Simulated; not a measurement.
**CHFInNO: a spread of methods and bases**

Aim: run CHFInNO under a spread of inputs, and see what each costs and gives.

Program: an electronic-structure code, Gaussian basis. Level of theory: the settings change from run to run. These are calculated values, not measurements.

### 1 The molecule

An earlier PBE0-D4 in a triple-zeta def2 set relaxation fixed the geometry. In takes a core potential in def2 sets; no spin-orbit term is included.

6 atoms, charge 0, spin multiplicity 1.

Atoms are counted from 1 here; the program's logs count them from 0.

Bond lengths: N1–C2 1.158 Å, C2–O3 1.269 Å, O3–In4 2.026 Å, In4–F5 1.919 Å, In4–H6 1.674 Å. Angles: N1–C2–O3 177.9°, C2–O3–In4 126.7°, O3–In4–F5 107.0°, O3–In4–H6 118.5°, F5–In4–H6 134.5°.

### 2 HSE06/def2-TZVP

Options: relativity set to none.

File in.yaml:

```yaml
crystal:
  periodic: [false, false, false]
  atoms:
    - {symbol: N, position_ang: [0.862796, -2.346569, -1.070251]}
    - {symbol: C, position_ang: [0.415743, -1.611440, -0.294893]}
    - {symbol: O, position_ang: [-0.079410, -0.840645, 0.583696]}
    - {symbol: In, position_ang: [-0.378491, 1.156073, 0.411061]}
    - {symbol: F, position_ang: [0.230600, 1.665632, -1.335710]}
    - {symbol: H, position_ang: [-1.051229, 1.976939, 1.706096]}
basis:
  gaussian: {orbitals: def2-TZVP}
hamiltonian: {xc: {name: HSE06}, pseudopotentials: {relativity: none}}
```

Started as:

```bash
dft run in.yaml --threads 2 --pin off --events-out ev --progress --plain --max-ram 4352MiB
```

What it wrote:

```text
Functional definition: HSE06
  name "HSE06"
  cite "Heyd, Scuseria & Ernzerhof, J. Chem. Phys. 118, 8207 (2003) doi:10.1063/1.1564060"
  cite "Krukau, Vydrov, Izmaylov & Scuseria, J. Chem. Phys. 125, 224106 (2006) doi:10.1063/1.2404663"
  cite "Heyd & Scuseria, J. Chem. Phys. 120, 7274 (2004) doi:10.1063/1.1668634"
  cite "Ernzerhof & Perdew, J. Chem. Phys. 109, 3313 (1998) doi:10.1063/1.476928"
  cite "Perdew, Burke & Ernzerhof, Phys. Rev. Lett. 77, 3865 (1996) doi:10.1103/PhysRevLett.77.3865"
  parent pbe
  parameter a = 0.25
  parameter omega = 0.11/bohr
  # The whole range is PBE's own exchange, as in plane waves. The composition of these papers is wPBEh.
  exchange = pbe_x - a*pbe_x_sr(omega) + a*exact_x_sr(omega)
  correlation = pbe_c
1167 factors; their error is unknown
76 factors; integrals over basis functions are off by at most 5.5e-7 eV
mean field evaluation 1: about -12466.8446 eV, gradient 7.1e1 eV
mean field evaluation 2: about -12400.9572 eV, gradient 1.7e2 eV
mean field evaluation 4: about -12474.6660 eV, gradient 2.6e1 eV
mean field evaluation 8: about -12475.9327 eV, gradient 1.6e-1 eV
mean field evaluation 16: about -12476.0048 eV, gradient 4.9e-4 eV
mean field -12476.00484589 eV, -458.4847215465 hartree, gradient 3.4e-5 eV, S^2 0.000000; 0 other end points of the search recorded, 0 dependent functions left out
reference -12476.00489380 eV, -458.4847233073 hartree; 26, 26 occupied and 154, 154 virtual orbitals, 1167 factors
Total energy: -12476.00489380 eV, -458.4847233073 hartree
```

Wall time 3.2 s (2 threads of Arm Neoverse V1, shared host).

### 3 wB97X/def2-TZVP

Options: a point charge of 0.50 e beside it.

in.yaml, as its differences from that of step 2:

```diff
@@ -10,3 +10,4 @@
 basis:
-  gaussian: {orbitals: def2-TZVP}
-hamiltonian: {xc: {name: HSE06}, pseudopotentials: {relativity: none}}
+  gaussian: {orbitals: def2-TZVP, point_charges: [{charge: 0.50, position_ang: [5.797, -0.610, -0.813]}]}
+hamiltonian: {xc: {name: wB97X}}
+output: {forces: true}
```

Same command.

What it wrote:

```text
Functional definition: wB97X
  name "wB97X"
  cite "Chai & Head-Gordon, J. Chem. Phys. 128, 084106 (2008) doi:10.1063/1.2834918"
  cite "Becke, J. Chem. Phys. 107, 8554 (1997) doi:10.1063/1.475007"
  parameter omega = 0.3/bohr
  parameter cx = 0.157706
  parameter cx1 = 0.726479
  parameter cx2 = 1.04760
  parameter cx3 = -5.70635
  parameter cx4 = 13.2794
  parameter css1 = -4.33879
  parameter css2 = 18.2308
  parameter css3 = -31.7430
  parameter css4 = 17.2901
  parameter cos1 = 2.37031
  parameter cos2 = -11.3995
  parameter cos3 = 6.58405
  parameter cos4 = -3.78132
  # The coefficients of nought are those of the uniform gas.
  exchange = spin_sum(e_x_unif_sr(omega)*poly(b97_u_x, 1 - cx, cx1, cx2, cx3, cx4)) + cx*exact_x_sr(omega)
      + exact_x_lr(omega)
  correlation = spin_sum(e_c_pw_same_spin*poly(b97_u_same, 1, css1, css2, css3, css4))
      + integral(e_c_pw_opposite_spin*poly(b97_u_opposite, 1, cos1, cos2, cos3, cos4))
1123 factors; their error is unknown
231 factors; integrals over basis functions are off by at most 2.0e-5 eV
mean field evaluation 1: about -12475.1616 eV, gradient 6.7e1 eV
mean field evaluation 2: about -12470.9921 eV, gradient 8.9e1 eV
mean field evaluation 4: about -12483.4041 eV, gradient 4.3e0 eV
mean field evaluation 8: about -12483.4257 eV, gradient 3.1e-1 eV
mean field evaluation 16: about -12483.4677 eV, gradient 2.0e-4 eV
mean field -12483.46768666 eV, -458.7589758865 hartree, gradient 3.6e-5 eV, S^2 0.000000; 0 other end points of the search recorded, 0 dependent functions left out
the calculation of the forces begins
reference -12483.46764845 eV, -458.7589744823 hartree; 26, 26 occupied and 154, 154 virtual orbitals, 1123 factors
Total energy: -12483.46764845 eV, -458.7589744823 hartree
Atom 0 at     0.862796    -2.346569    -1.070251 Å, force    -0.029473     0.273952     0.235564 eV/Å
Atom 1 at     0.415743    -1.611440    -0.294893 Å, force     0.169184    -0.365379    -0.323489 eV/Å
Atom 2 at    -0.079410    -0.840645     0.583696 Å, force    -0.007697     0.095291     0.068965 eV/Å
Atom 3 at    -0.378491     1.156073     0.411061 Å, force    -0.255056     0.092055     0.164837 eV/Å
Atom 4 at     0.230600     1.665632    -1.335710 Å, force     0.111134    -0.021786    -0.060777 eV/Å
Atom 5 at    -1.051229     1.976939     1.706096 Å, force     0.045396    -0.028642    -0.048918 eV/Å
Dipole moment:    -0.671163     1.168088     0.986468 e Å
```

Run time: 11 s. Hardware: 2 threads of Arm Neoverse V1, shared host; peak memory 0.49 GiB.

Largest force 0.516 eV/Å, dipole 8.02 D.

### 4 B2GP-PLYP/def2-TZVPP

Options: high accuracy.

in.yaml, as its differences from that of step 3:

```diff
@@ -10,4 +10,4 @@
 basis:
-  gaussian: {orbitals: def2-TZVP, point_charges: [{charge: 0.50, position_ang: [5.797, -0.610, -0.813]}]}
-hamiltonian: {xc: {name: wB97X}}
-output: {forces: true}
+  gaussian: {orbitals: def2-TZVPP}
+hamiltonian: {xc: {name: B2GP-PLYP}}
+accuracy: high
```

The command is unchanged.

What it wrote:

```text
Functional definition: B2GP-PLYP
  name "B2GP-PLYP"
  cite "Karton, Tarnopolsky, Lamère, Schatz & Martin, J. Phys. Chem. A 112, 12868 (2008) doi:10.1021/jp801805p"
  cite "Becke, Phys. Rev. A 38, 3098 (1988) doi:10.1103/PhysRevA.38.3098"
  cite "Lee, Yang & Parr, Phys. Rev. B 37, 785 (1988) doi:10.1103/PhysRevB.37.785"
  parameter a = 0.65
  parameter c = 0.36
  exchange = (1 - a)*b88_x + a*exact_x
  correlation = (1 - c)*lyp_c + c*(mp2_os + mp2_ss)
3292 factors; integrals over basis functions are off by at most 2.3e-8 eV
mean field evaluation 1: about -12451.9175 eV, gradient 6.0e1 eV
mean field evaluation 2: about -12452.0457 eV, gradient 6.0e1 eV
mean field evaluation 4: about -12458.4606 eV, gradient 8.2e0 eV
mean field evaluation 8: about -12458.6006 eV, gradient 1.0e0 eV
mean field evaluation 16: about -12458.6030 eV, gradient 4.8e-4 eV
mean field -12458.60303463 eV, -457.8452167781 hartree, gradient 8.4e-8 eV, S^2 0.000000; 0 other end points of the search recorded, 0 dependent functions left out
8 core orbitals not correlated: weight in the atoms' cores, before any rotation towards them, 1.000 or more for the frozen orbitals, at most 0.000 for the correlated occupied ones
reference -12458.60305564 eV, -457.8452175502 hartree; 18, 18 occupied and 162, 162 virtual orbitals, 3292 factors
second order -34.38357947 eV of doubles, -0.00000000 eV of singles
Total energy: -12470.98114424 eV, -458.3001039163 hartree
```

Wall time 20 s (2 threads of Arm Neoverse V1, shared host); peak memory 0.93 GiB.

### 5 B2GP-PLYP/def2-TZVPP

in.yaml, as its differences from that of step 4:

```diff
@@ -12,2 +12 @@
 hamiltonian: {xc: {name: B2GP-PLYP}}
-accuracy: high
```

Same command.

What it wrote:

```text
Functional definition: B2GP-PLYP
  name "B2GP-PLYP"
  cite "Karton, Tarnopolsky, Lamère, Schatz & Martin, J. Phys. Chem. A 112, 12868 (2008) doi:10.1021/jp801805p"
  cite "Becke, Phys. Rev. A 38, 3098 (1988) doi:10.1103/PhysRevA.38.3098"
  cite "Lee, Yang & Parr, Phys. Rev. B 37, 785 (1988) doi:10.1103/PhysRevB.37.785"
  parameter a = 0.65
  parameter c = 0.36
  exchange = (1 - a)*b88_x + a*exact_x
  correlation = (1 - c)*lyp_c + c*(mp2_os + mp2_ss)
1372 factors; integrals over basis functions are off by at most 6.0e-4 eV
mean field evaluation 1: about -12451.8915 eV, gradient 6.0e1 eV
mean field evaluation 2: about -12452.0544 eV, gradient 6.0e1 eV
mean field evaluation 4: about -12458.4574 eV, gradient 8.2e0 eV
mean field evaluation 8: about -12458.6004 eV, gradient 1.0e0 eV
mean field evaluation 16: about -12458.6029 eV, gradient 4.8e-4 eV
mean field -12458.60289054 eV, -457.8452114831 hartree, gradient 8.4e-6 eV, S^2 0.000000; 0 other end points of the search recorded, 0 dependent functions left out
8 core orbitals not correlated: weight in the atoms' cores, before any rotation towards them, 1.000 or more for the frozen orbitals, at most 0.000 for the correlated occupied ones
reference -12458.60301089 eV, -457.8452159059 hartree; 18, 18 occupied and 162, 162 virtual orbitals, 1372 factors
second order -34.38354292 eV of doubles, -0.00000000 eV of singles
Total energy: -12470.98108634 eV, -458.3001017886 hartree
```

Wall time 7.5 s (2 threads of Arm Neoverse V1, shared host); peak memory 0.42 GiB.

### 6 SVWN5/def2-TZVP

This run has high accuracy, the search for lower states set to off.

in.yaml, as its differences from that of step 5:

```diff
@@ -10,3 +10,6 @@
 basis:
-  gaussian: {orbitals: def2-TZVPP}
-hamiltonian: {xc: {name: B2GP-PLYP}}
+  gaussian: {orbitals: def2-TZVP}
+hamiltonian: {xc: {name: SVWN5}}
+accuracy: high
+scf: {lower_state_search: off}
+output: {forces: true}
```

Same command.

What it wrote:

```text
Functional definition: SVWN5
  name "SVWN5"
  cite "Dirac, Proc. Camb. Phil. Soc. 26, 376 (1930) doi:10.1017/S0305004100016108"
  cite "Slater, Phys. Rev. 81, 385 (1951) doi:10.1103/PhysRev.81.385"
  cite "Vosko, Wilk & Nusair, Can. J. Phys. 58, 1200 (1980) doi:10.1139/p80-159"
  exchange = slater_x
  correlation = vwn5_c
these checks for a lower state are left out or cut short: stability, starts, cluster_reference, orbital_swaps, neighbouring_geometries, increment
3186 factors; integrals over basis functions are off by at most 2.3e-8 eV
mean field evaluation 1: about -12410.6964 eV, gradient 8.2e1 eV
mean field evaluation 2: about -12221.0216 eV, gradient 2.2e2 eV
mean field evaluation 4: about -12420.4927 eV, gradient 3.5e1 eV
mean field evaluation 8: about -12422.8209 eV, gradient 1.1e0 eV
mean field evaluation 16: about -12422.8216 eV, gradient 1.2e-4 eV
mean field -12422.82159690 eV, -456.5302731953 hartree, gradient 5.7e-8 eV, S^2 0.000000; 0 other end points of the search recorded, 0 dependent functions left out
the calculation of the forces begins
reference -12422.82160237 eV, -456.5302733961 hartree; 26, 26 occupied and 154, 154 virtual orbitals, 3186 factors
Total energy: -12422.82160237 eV, -456.5302733961 hartree
Atom 0 at     0.862796    -2.346569    -1.070251 Å, force     0.335847    -0.585583    -0.567021 eV/Å
Atom 1 at     0.415743    -1.611440    -0.294893 Å, force    -0.377214     0.706244     0.614748 eV/Å
Atom 2 at    -0.079410    -0.840645     0.583696 Å, force     0.018355     0.078199    -0.081842 eV/Å
Atom 3 at    -0.378491     1.156073     0.411061 Å, force     0.042813    -0.074546    -0.072030 eV/Å
Atom 4 at     0.230600     1.665632    -1.335710 Å, force    -0.036083    -0.089828     0.130711 eV/Å
Atom 5 at    -1.051229     1.976939     1.706096 Å, force     0.016281    -0.034486    -0.024566 eV/Å
Dipole moment:    -0.578210     1.094635     0.935596 e Å
Checks for a lower state left out: stability, starts, cluster_reference, orbital_swaps, neighbouring_geometries, increment
```

It took 12 s on 2 threads of Arm Neoverse V1, shared host; peak memory 0.6 GiB.

Largest force 1.009 eV/Å, dipole 7.45 D.

(Continued in part 2 of 2.)
